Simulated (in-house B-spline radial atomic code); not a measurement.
# Er¹¹⁺: ionisation energy by several methods

How far do functionals differ on the ionisation energy of Er¹¹⁺? Each run solves Er¹¹⁺ and then the next ion ([Kr] 4d10 4f8 5s2).

Method: Dirac-Coulomb, several functionals; spherical all-electron atom at the radial basis limit. Code: in-house B-spline radial atomic code version 1.

## Step 1: The atom as given

```
element       : erbium (Z = 68)
charge        : +11
electrons     : 57
configuration : [Kr] 4d10 4f9 5s2
nucleus       : Fermi, rms radius 5.252 fm
```

The outer shells:

[Kr] 4d10 4f9 5s2
```
[Kr] core
4d [↑↓][↑↓][↑↓][↑↓][↑↓]
4f [↑↓][↑↓][↑ ][↑ ][↑ ][↑ ][↑ ]
5s [↑↓]
```

The boxes only draw the filling; these runs are spin-restricted and spherical.

## Step 2: AM05

Settings, as recorded:

```ini
Z = 68
electrons = 57.0
configuration = [Kr] 4d10 4f9 5s2
hamiltonian = dirac
method = am05
spin_polarised = False
nucleus = fermi
rms_radius = 5.2516
mass_number = 166
atomic_mass = 165.930301067
speed_of_light = 137.035999084
```

Results of the run (chosen fields of its result record, rounded):

```text
status: converged
scf [iteration, energy, orbital gradient]:
  - [1, -12976.5302379, 2.14]
  - [2, -13013.5284334, 1.83]
  - [3, -13051.9037093, 0.343]
  - [4, -13053.6958164, 0.0974]
  - [5, -13053.7572535, 0.0261]
  - [6, -13053.7634995, 0.0167]
  - [7, -13053.7674239, 0.00144]
  - [8, -13053.7674593, 1.03e-05]
  - [9, -13053.7674593, 3.57e-07]
energy [hartree]: {"total": -13053.7674593, "kinetic": 14405.2623058, "nuclear": -31872.7406699, "coulomb": 4677.64672474, "xc": -263.935820013}
breit [hartree]: {"gaunt": 14.28264, "retardation": -1.508029, "frequency_dependence": -0.2116997}
qed [hartree]: {"self_energy": 10.16221, "uehling": -1.741966, "wichmann_kroll": 0.06066791}
recoil [hartree]: 0.02733969
total_with_corrections [hartree]: -13032.6962968
orbitals [hartree, bohr; first row names the columns]:
  - ["name", "occ", "eps", "<r>", "<r^2>", "<1/r>", "r_max", "density_at_nucleus", "small_component", "breit_shift", "self_energy", "hyperfine_A/g_I (MHz)"]
  - ["1s1/2", 2.0, -2111.425, 0.020384, 0.00056865, 77.488, 0.012868, 343020.0, 0.06469, 6.7491, 4.1119, 116810000.0]
  - ["2s1/2", 2.0, -360.89359, 0.085945, 0.0087854, 18.637, 0.073463, 46549.0, 0.014444, 0.85457, 0.57821, 15067000.0]
  - ["2p1/2", 2.0, -344.23304, 0.071493, 0.0063335, 18.618, 0.055133, 2320.4, 0.014513, 1.3398, 0.02766, 4790300.0]
  - ["2p3/2", 4.0, -310.57937, 0.078767, 0.0075522, 16.148, 0.061357, "-", 0.013323, 0.94166, 0.065867, 583840.0]
  - ["3s1/2", 2.0, -86.716202, 0.22505, 0.058016, 6.8203, 0.20757, 10194.0, 0.0046537, 0.1869, 0.13049, 3274800.0]
  - ["3p1/2", 2.0, -79.385831, 0.2147, 0.053658, 6.7398, 0.19508, 564.88, 0.0046004, 0.2785, 0.0099353, 1030000.0]
  - ["3p3/2", 4.0, -72.316555, 0.2284, 0.060503, 6.1077, 0.20808, "-", 0.0042622, 0.19586, 0.01676, 125320.0]
  - ["3d3/2", 4.0, -59.736493, 0.20125, 0.04763, 5.9951, 0.16413, "-", 0.0041472, 0.16128, -0.00095471, 63976.0]
  - ["3d5/2", 6.0, -58.189796, 0.20549, 0.049526, 5.8408, 0.16777, "-", 0.0040514, 0.12725, 0.0030102, 25499.0]
  - ["4s1/2", 2.0, -23.037433, 0.50576, 0.28885, 2.8714, 0.47355, 2494.3, 0.0015169, 0.046537, 0.031833, 799900.0]
  - ["4p1/2", 2.0, -20.09765, 0.5137, 0.30032, 2.7669, 0.47533, 134.59, 0.0014376, 0.064735, 0.0022915, 239200.0]
  - ["4p3/2", 4.0, -18.476362, 0.54403, 0.33641, 2.5501, 0.50278, "-", 0.0013138, 0.044436, 0.0038009, 28700.0]
  - ["4d3/2", 4.0, -13.611314, 0.56657, 0.37116, 2.3444, 0.50395, "-", 0.0011445, 0.030989, -0.00014182, 12624.0]
  - ["4d5/2", 6.0, -13.310707, 0.5767, 0.38428, 2.2923, 0.51269, "-", 0.001112, 0.02391, 0.00062817, 4998.3]
  - ["4f5/2", 3.8571, -7.3276497, 0.64881, 0.50743, 1.8971, 0.48768, "-", 0.00079194, 0.010858, -0.00011227, 1796.3]
  - ["4f7/2", 5.1429, -7.2755854, 0.65449, 0.51607, 1.8792, 0.492, "-", 0.00078066, 0.0081449, 8.7025e-05, 971.28]
  - ["5s1/2", 2.0, -8.3184464, 1.0938, 1.3315, 1.244, 1.0366, 565.46, 0.00043274, 0.010672, 0.0072116, 181270.0]
sum_r [bohr^k]: {"-1": 468.7342, "1": 22.49948, "2": 14.60323}
density_at_nucleus [bohr^-3]: 811684.1
radius_at_0.001 [bohr]: 2.19
radius_enclosing [bohr]: {"0.5": 0.3147, "0.9": 0.8063, "0.99": 1.383}
slater [hartree]:
  F0(4f5/2,4f5/2): 1.4062
  F2(4f5/2,4f5/2): 0.69286
  F4(4f5/2,4f5/2): 0.43983
  F0(4f5/2,4f7/2): 1.3999
  F2(4f5/2,4f7/2): 0.69003
  F4(4f5/2,4f7/2): 0.43807
  G2(4f5/2,4f7/2): 0.68794
  G4(4f5/2,4f7/2): 0.4368
  G6(4f5/2,4f7/2): 0.31575
  F0(4f5/2,5s1/2): 0.96552
  G3(4f5/2,5s1/2): 0.15404
  F0(4f7/2,4f7/2): 1.3938
  F2(4f7/2,4f7/2): 0.6873
  F4(4f7/2,4f7/2): 0.43638
  F6(4f7/2,4f7/2): 0.31544
  F0(4f7/2,5s1/2): 0.96374
  G3(4f7/2,5s1/2): 0.15637
  F0(5s1/2,5s1/2): 0.82009
ionisation_energy [hartree]: 7.85307148
ionisation_energy_with_corrections [hartree]: 7.85685445
```

It took 1.4 s on 1 thread, shared host.

The run also solves the next ion with the same method; the record keeps the difference, ionisation_energy. radius_at_0.001 is where the density falls to 0.001 electrons per bohr³.

Radial density 4πr²n(r) and radial functions P(r) = rR(r):

```
r (bohr)      4πr²n   4f7/2    5s1/2
 0.00180      13.44  0.0000   0.0922
 0.00270      24.05  0.0000   0.1221
 0.00404      40.35  0.0000   0.1554
 0.00605      61.97  0.0000   0.1857
 0.00905      83.47  0.0000   0.1990
  0.0135      94.14  0.0001   0.1719
  0.0203      88.20  0.0006   0.0743
  0.0303      84.06  0.0027  -0.0971
  0.0454      106.5  0.0108  -0.2766
  0.0679      120.7  0.0386  -0.2802
   0.102      95.53  0.1226   0.0487
   0.152      104.8  0.3202   0.4316
   0.228      88.43  0.6786   0.1953
   0.341      49.77  1.0838  -0.5456
   0.510      57.91  1.2496  -0.4009
   0.763      26.81  1.0126   0.7428
    1.14      6.521  0.5447   1.1272
    1.71     0.6632  0.1556   0.4661
    2.56   0.007672  0.0164   0.0515
    3.83  2.968e-06  0.0004   0.0010
```

Clear maxima of the radial density (full grid of the record): 0.013, 0.068, 0.19, 0.51 bohr.

## Step 3: OLYP

The settings differ from step 2 so:

```diff
@@ -4,3 +4,3 @@
 hamiltonian = dirac
-method = am05
+method = optx,lyp
 spin_polarised = False
```

Main fields:

```text
status: converged
scf [iteration, energy, orbital gradient]:
  - [1, -12988.3297706, 2.14]
  - [2, -13026.7029982, 1.82]
  - [3, -13064.5932105, 0.35]
  - [4, -13066.4195045, 0.0865]
  - [5, -13066.4746447, 0.0284]
  - [6, -13066.4818069, 0.0176]
  - [7, -13066.4862216, 0.00139]
  - [8, -13066.4862525, 2.03e-05]
  - [9, -13066.4862525, 6.62e-07]
energy [hartree]: {"total": -13066.4862525, "kinetic": 14421.8362098, "nuclear": -31894.5513607, "coulomb": 4683.13925801, "xc": -276.910359576}
breit [hartree]: {"gaunt": 14.30136, "retardation": -1.509849, "frequency_dependence": -0.2120323}
qed [hartree]: {"self_energy": 10.17609, "uehling": -1.744561, "wichmann_kroll": 0.06074687}
recoil [hartree]: 0.0273634
total_with_corrections [hartree]: -13045.3871418
orbitals [hartree, bohr; first row names the columns]:
  - ["name", "occ", "eps", "<r>"]
  - ["1s1/2", 2.0, -2113.0325, 0.020374]
  - ["2s1/2", 2.0, -361.34405, 0.085895]
  - ["2p1/2", 2.0, -344.6118, 0.071465]
  - ["2p3/2", 4.0, -310.92067, 0.078738]
  - ["3s1/2", 2.0, -86.876589, 0.22482]
  - ["3p1/2", 2.0, -79.524591, 0.21452]
  - ["3p3/2", 4.0, -72.441193, 0.22819]
  - ["3d3/2", 4.0, -59.864223, 0.20106]
  - ["3d5/2", 6.0, -58.313457, 0.2053]
  - ["4s1/2", 2.0, -23.106255, 0.50538]
  - ["4p1/2", 2.0, -20.155718, 0.51336]
  - ["4p3/2", 4.0, -18.535381, 0.54345]
  - ["4d3/2", 4.0, -13.658742, 0.5657]
  - ["4d5/2", 6.0, -13.357793, 0.57572]
  - ["4f5/2", 3.8571, -7.3535011, 0.64619]
  - ["4f7/2", 5.1429, -7.3010441, 0.65181]
  - ["5s1/2", 2.0, -8.3071089, 1.0941]
sum_r [bohr^k]: {"-1": 469.055, "1": 22.45903, "2": 14.54649}
ionisation_energy [hartree]: 7.88058638
ionisation_energy_with_corrections [hartree]: 7.88439978
```

Wall time 1.4 s (1 thread, shared host).

## Step 4: The ladder

| method | rung | total energy (hartree) | ΔSCF (eV) | with Breit, QED, recoil (eV) | −ε highest (eV) | corrected ΔSCF less tabulated (eV) |
| --- | --- | --- | --- | --- | --- | --- |
| AM05 | GGA | -13053.7675 | 213.69 | 213.80 | 197.98 (4f7/2) | -21.20 |
| OLYP | GGA | -13066.4863 | 214.44 | 214.55 | 198.67 (4f7/2) | -20.45 |

**Reading.** Tables give 235 ± 11 eV (tabulated theoretical; NIST Atomic Spectra Database) for the ionisation energy. OLYP misses by -20.45 eV, the least, and AM05 by -21.20 eV (9.0 %), the most. All methods miss on the same side by much the same amount, which points to something that they share. For the semilocal functionals minus the highest level recovers only 93 % of their own ΔSCF value, a mark of self-interaction.

Members of this set that are not shown: 2 used exact exchange with fractional occupations of an open shell, which is unsound here.

What each method cost (CPU seconds, one thread, shared host; runs marked * also made radial tables):

| method | CPU time | miss (eV) |
| --- | --- | --- |
| OLYP* | 1.4 s | -20.45 |
| AM05* | 1.4 s | -21.20 |
